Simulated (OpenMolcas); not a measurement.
# Rh³⁺ among point charges: CASSCF and CASPT2 levels and susceptibility

How does a field of 4 point charges split the states of Rh³⁺, and what χT follows?

The numbers are computed with OpenMolcas 26.06 (state-averaged CASSCF and CASPT2, spin-orbit coupling by RASSI with atomic mean-field integrals), except any that are marked as measured or tabulated.

## 1. What is computed

```
Species                           : Rh³⁺ (rhodium, Z = 45, 42 electrons)
Basis                             : ANO-RCC-VDZP [6s5p3d1f], 43 functions
Scalar Hamiltonian                : DKH2, point nucleus
Inactive shells                   : 1s 2s 2p 3s 3p 3d 4s 4p
Active space                      : 6 electrons in 5 orbitals (4d)
Some configurations of this space : 4d⁶
Orbitals                          : optimised for each spin and parity, averaged over all roots
```

The outer shells:

4d6
```
4d [↑↓][↑ ][↑ ][↑ ][↑ ]
```

The ion sits among 4 point charges of -2.5 e arranged as a tetrahedron (Td), 1.96 Å from the ion.

The work runs as a chain of OpenMolcas steps in one folder; each step below is one input file. Labels, J, g values, rates, χT and fits are worked out afterwards by a script from the matrices that RASSI stores.

## 2. One- and two-electron integrals

Contents of a.inp:

```
&GATEWAY
Coord
1

Rh 0.0 0.0 0.0
Basis=ANO-RCC-VDZP
Group=NoSym
NoMove
AngMom=0.0 0.0 0.0
AMFI
XField
4 Angstrom 0
1.131607 1.131607 1.131607 -2.500000
1.131607 -1.131607 -1.131607 -2.500000
-1.131607 1.131607 -1.131607 -2.500000
-1.131607 -1.131607 1.131607 -2.500000
&SEWARD
```

The run is started by

```
OMP_NUM_THREADS=1 MOLCAS_MEM=1689 MOLCAS_PROJECT=a pymolcas a.inp > a.log
```

What it wrote:

```text
Basis set label: RH.ANO-RCC...6S5P3D1F.

      Electronic valence basis set:
      ------------------
      Associated Effective Charge  45.000000 au
      Associated Actual Charge     45.000000 au
      Nuclear Model: Point charge

      Shell  nPrim  nBasis  Cartesian Spherical Contaminant
         s      21       6        X
         p      18       5        X
         d      13       3                 X
         f       6       1                 X
                  Relativistic Douglas-Kroll-Hess integrals:
                    - DKH order of Hamiltonian: 2
                    - DKH order of Properties : 0
                  Atomic mean-field integrals
```

## 3. Reference wave functions, quintets, 5 roots

Contents of a.inp:

```
&RASSCF
FileOrb=start.orb
Symmetry=1
Spin=5
nActEl=6 0 0
Inactive=18
Ras2=5
CIRoot=5 5 1
SDav=5
CIMx=300
Iter=120 100
PrWF=0.3
OrbListing=Nothing
MaxOrb=0
>>> COPY $Project.JobIph JOB001
```

The run is started by

```
OMP_NUM_THREADS=1 MOLCAS_MEM=1689 MOLCAS_PROJECT=a pymolcas a.inp > a.log
```

start.orb holds the contracted functions of the basis, ordered by shell, or the orbitals of the step before.

What it wrote (excerpt; [...] marks lines left out):

```text
[...]
      Number of active orbitals                  5
[...]
      Spin quantum number                      2.0
[...]
      Active orbitals                            5
[...]
      Number of CSFs                             5
      Number of root(s) required                 5
[...]
      Convergence after  9 iterations
[...]
      Natural orbitals and occupation numbers for root  1
      sym 1:   1.000000   1.000000   1.000000   1.000000   2.000000
      Natural orbitals and occupation numbers for root  2
      sym 1:   1.000000   1.000000   2.000000   1.000000   1.000000
      Natural orbitals and occupation numbers for root  3
      sym 1:   1.000000   2.000000   1.000000   1.000000   1.000000
::    RASSCF root number  1 Total energy:  -4786.67556578
::    RASSCF root number  2 Total energy:  -4786.67556578
::    RASSCF root number  3 Total energy:  -4786.65804667
::    RASSCF root number  4 Total energy:  -4786.65804667
::    RASSCF root number  5 Total energy:  -4786.65804667
```

## 4. Reference wave functions, triplets, 45 roots

Contents of a.inp:

```
&RASSCF
FileOrb=start.orb
Symmetry=1
Spin=3
nActEl=6 0 0
Inactive=18
Ras2=5
CIRoot=45 45 1
SDav=45
CIMx=300
Iter=120 100
PrWF=0.3
OrbListing=Nothing
MaxOrb=0
>>> COPY $Project.JobIph JOB002
```

The run is started by

```
OMP_NUM_THREADS=1 MOLCAS_MEM=1689 MOLCAS_PROJECT=a pymolcas a.inp > a.log
```

What it wrote (excerpt; [...] marks lines left out):

```text
[...]
      Number of active orbitals                  5
[...]
      Spin quantum number                      1.0
[...]
      Active orbitals                            5
[...]
      Number of CSFs                            45
      Number of root(s) required                45
[...]
      Convergence after  7 iterations
[...]
      Natural orbitals and occupation numbers for root  1
      sym 1:   1.005734   0.996592   1.924870   0.283182   1.789623
      Natural orbitals and occupation numbers for root  2
      sym 1:   0.285063   1.004150   1.926284   0.997846   1.786658
      Natural orbitals and occupation numbers for root  3
      sym 1:   0.280175   0.997651   1.794960   1.005118   1.922096
::    RASSCF root number  1 Total energy:  -4786.59807309
::    RASSCF root number  2 Total energy:  -4786.59807309
::    RASSCF root number  3 Total energy:  -4786.59807309
[...]
::    RASSCF root number 27 Total energy:  -4786.55053574
::    RASSCF root number 28 Total energy:  -4786.54865925
::    RASSCF root number 29 Total energy:  -4786.54865925
::    RASSCF root number 30 Total energy:  -4786.54865925
```

## 5. Reference wave functions, singlets, 50 roots

Contents of a.inp:

```
&RASSCF
FileOrb=start.orb
Symmetry=1
Spin=1
nActEl=6 0 0
Inactive=18
Ras2=5
CIRoot=50 50 1
SDav=50
CIMx=300
Iter=120 100
PrWF=0.3
OrbListing=Nothing
MaxOrb=0
>>> COPY $Project.JobIph JOB003
```

What it wrote (excerpt; [...] marks lines left out):

```text
[...]
      Number of active orbitals                  5
[...]
      Spin quantum number                      0.0
[...]
      Active orbitals                            5
[...]
      Number of CSFs                            50
      Number of root(s) required                50
[...]
      Convergence after  7 iterations
[...]
      Natural orbitals and occupation numbers for root  1
      sym 1:   1.149642   0.783291   1.745537   0.546910   1.774620
      Natural orbitals and occupation numbers for root  2
      sym 1:   0.869937   0.503587   1.774620   1.106319   1.745537
      Natural orbitals and occupation numbers for root  3
      sym 1:   0.377405   1.347068   1.851557   0.561084   1.862886
::    RASSCF root number  1 Total energy:  -4786.55440233
::    RASSCF root number  2 Total energy:  -4786.55440233
::    RASSCF root number  3 Total energy:  -4786.55397226
[...]
::    RASSCF root number 27 Total energy:  -4786.49145410
::    RASSCF root number 28 Total energy:  -4786.49145410
::    RASSCF root number 29 Total energy:  -4786.47625268
::    RASSCF root number 30 Total energy:  -4786.47625268
```

## 6. RASSI: spin-orbit coupling between the states

Contents of a.inp:

```
&RASSI
NrOfJobIphs=3 5 45 50
1 2 3 4 5
1 2 3 4 5 6 7 8 9 10 11 12 13 14 15 16 17 18 19 20 21 22 23 24 25 26 27
28 29 30 31 32 33 34 35 36 37 38 39 40 41 42 43 44 45
1 2 3 4 5 6 7 8 9 10 11 12 13 14 15 16 17 18 19 20 21 22 23 24 25 26 27
28 29 30 31 32 33 34 35 36 37 38 39 40 41 42 43 44 45 46 47 48 49 50
IphNames
JOB001
JOB002
JOB003
EJob
SpinOrbit
DIPRint=1.0
SOCoupling=1000.0
Subsets=2
Property=9
'ANGMOM' 1 'ANGMOM' 2 'ANGMOM' 3 'MLTPL  1' 1 'MLTPL  1' 2 'MLTPL  1' 3
'AMFI' 1 'AMFI' 2 'AMFI' 3
SOProperty=3
'ANGMOM' 1 'ANGMOM' 2 'ANGMOM' 3
```

What it wrote (excerpt; [...] marks lines left out):

```text
SPIN-FREE ENERGIES:
  (Shifted by EMIN (a.u.) =      -4786.6755657810)
 SF State       Relative EMIN(au)   Rel lowest level(eV)    D:o, cm**(-1)      L_eff
     1             0.0000000000        0.0000000000              0.0000         2.0
     2             0.0000000000        0.0000000000              0.0000         2.0
     3             0.0175191102        0.4767192733           3845.0002         2.0
     4             0.0175191102        0.4767192733           3845.0002         2.0
     5             0.0175191102        0.4767192733           3845.0002         2.0
     6             0.0774926955        2.1086836691          17007.6808         4.4
     7             0.0774926955        2.1086836691          17007.6808         4.4
     8             0.0774926955        2.1086836691          17007.6808         4.4
     9             0.0874034395        2.3783687527          19182.8377         4.9
    10             0.0874034395        2.3783687527          19182.8377         4.9
[...]
Eigenvalues of complex Hamiltonian:
   -----------------------------------
  (Shifted by EMIN (a.u.) =      -4786.6755657810)
 SO State       Relative EMIN(au)   Rel lowest level(eV)    D:o, cm**(-1)     J-value
     1            -0.0044046708        0.0000000000              0.0000         2.9
     2            -0.0038629827        0.0147400853            118.8868         1.6
     3            -0.0038629827        0.0147400853            118.8868         3.4
     4            -0.0038629827        0.0147400853            118.8868         3.4
     5            -0.0033641477        0.0283140776            228.3684         2.7
     6            -0.0033641477        0.0283140776            228.3684         2.9
     7            -0.0022454972        0.0587541087            473.8838         2.6
     8            -0.0022454972        0.0587541087            473.8838         2.8
     9            -0.0022454972        0.0587541087            473.8838         2.6
    10            -0.0007922443        0.0982991342            792.8360         2.4
    11             0.0119338795        0.4445946049           3585.8973         2.7
[...]
```

These steps took 23 s in all on 1 thread of Arm Neoverse V2, shared host.

Spin-free states, with their symmetry labels:

```
state  degeneracy  E (cm-1)  free-ion L (%)
   5E           2         0         D (100)
  5T2           3      3845         D (100)
  3T1           3     17008          H (69)
   3E           2     19183          H (97)
  3T1           3     20416          H (42)
  3T2           3     20512          H (66)
  3A2           1     22461         F (100)
  3T1           3     23223          H (67)
  3A1           1     23564         G (100)
  3T2           3     24135          F (56)
   3E           2     24986          G (92)
  3T1           3     25644          G (66)
   1E           2     26592          I (88)
  1T2           3     26687          I (65)
  3T1           3     27441          F (42)
  3T2           3     27853          G (85)
  1A2           1     28755          I (99)
  1T2           3     29088          G (50)
  1A1           1     29489          I (50)
  1T1           3     29959          I (58)
   3E           2     31232          D (95)
  1T2           3     32062          I (85)
  3T2           3     32506          D (97)
   1E           2     32730          G (92)
```

With spin-orbit coupling:

| E (cm-1) | Degeneracy | Label | 2S+1 |
| --- | --- | --- | --- |
| 0.0 | 1 | A1 | 5 |
| 118.9 | 3 | T1 | 5 |
| 228.4 | 2 | E | 5 |
| 473.9 | 3 | T2 | 5 |
| 792.8 | 1 | A2 | 5 |
| 3586 | 3 | T2 | 5 |
| 4359 | 3 | T1 | 5 |
| 4499 | 2 | E | 5 |
| 5270 | 3 | T2 | 5 |
| 5459 | 3 | T1 | 5 |
| 5625 | 1 | A1 | 5 |
| 17020 | 3 | T2 | 3 |
| 17305 | 2 | E | 3 |
| 17441 | 1 | A1 | 3 |
| 17560 | 3 | T1 | 3 |
| 19484 | 3 | T2 | 3 |
| 19653 | 3 | T1 | 3 |
| 19840 | 3 | T2 | 3 |
| 20002 | 2 | E | 3 |
| 20522 | 2 | E | 3 |
| 20570 | 1 | A2 | 3 |
| 20820 | 3 | T2 | 3 |
| 21457 | 3 | T1 | 3 |
| 22006 | 3 | T1 | 3 |

The table of states holds 24 of 43 computed; the rest, higher up, is left out.

Powder χT (cm³ K/mol): 0.11 at 2 K, 0.27 at 5 K, 0.55 at 10 K, 1.10 at 20 K, 2.54 at 50 K, 3.60 at 100 K, 3.94 at 150 K, 4.09 at 200 K, 4.16 at 250 K, 4.21 at 300 K.

A ligand-field fit to the states below 45000 cm-1 gives 10Dq = -3718 cm-1, B = 915 cm-1 and C = 3732 cm-1 (C/B = 4.08), with a deviation of 98 cm-1.

Orbitals of the lowest block (energies include the constant potential of the surroundings):

| shell | space | energy (hartree) | mean occupation | ⟨r²⟩ (bohr²) |
| --- | --- | --- | --- | --- |
| 1s | inactive | -856.1146 | 2.000 | 0.00140 |
| 2s | inactive | -126.0115 | 2.000 | 0.0236 |
| 2p | inactive | -112.6193 | 6.000 | 0.0187 |
| 3s | inactive | -22.7334 | 2.000 | 0.173 |
| 3p | inactive | -18.2028 | 6.000 | 0.175 |
| 3d | inactive | -10.9381 | 10.000 | 0.163 |
| 4s | inactive | -2.3749 | 2.000 | 1.09 |
| 4p | inactive | -0.9790 | 6.000 | 1.31 |
| 4d | RAS2 |  | 6.000 | 2.38 |

[end of part 1 of 2]
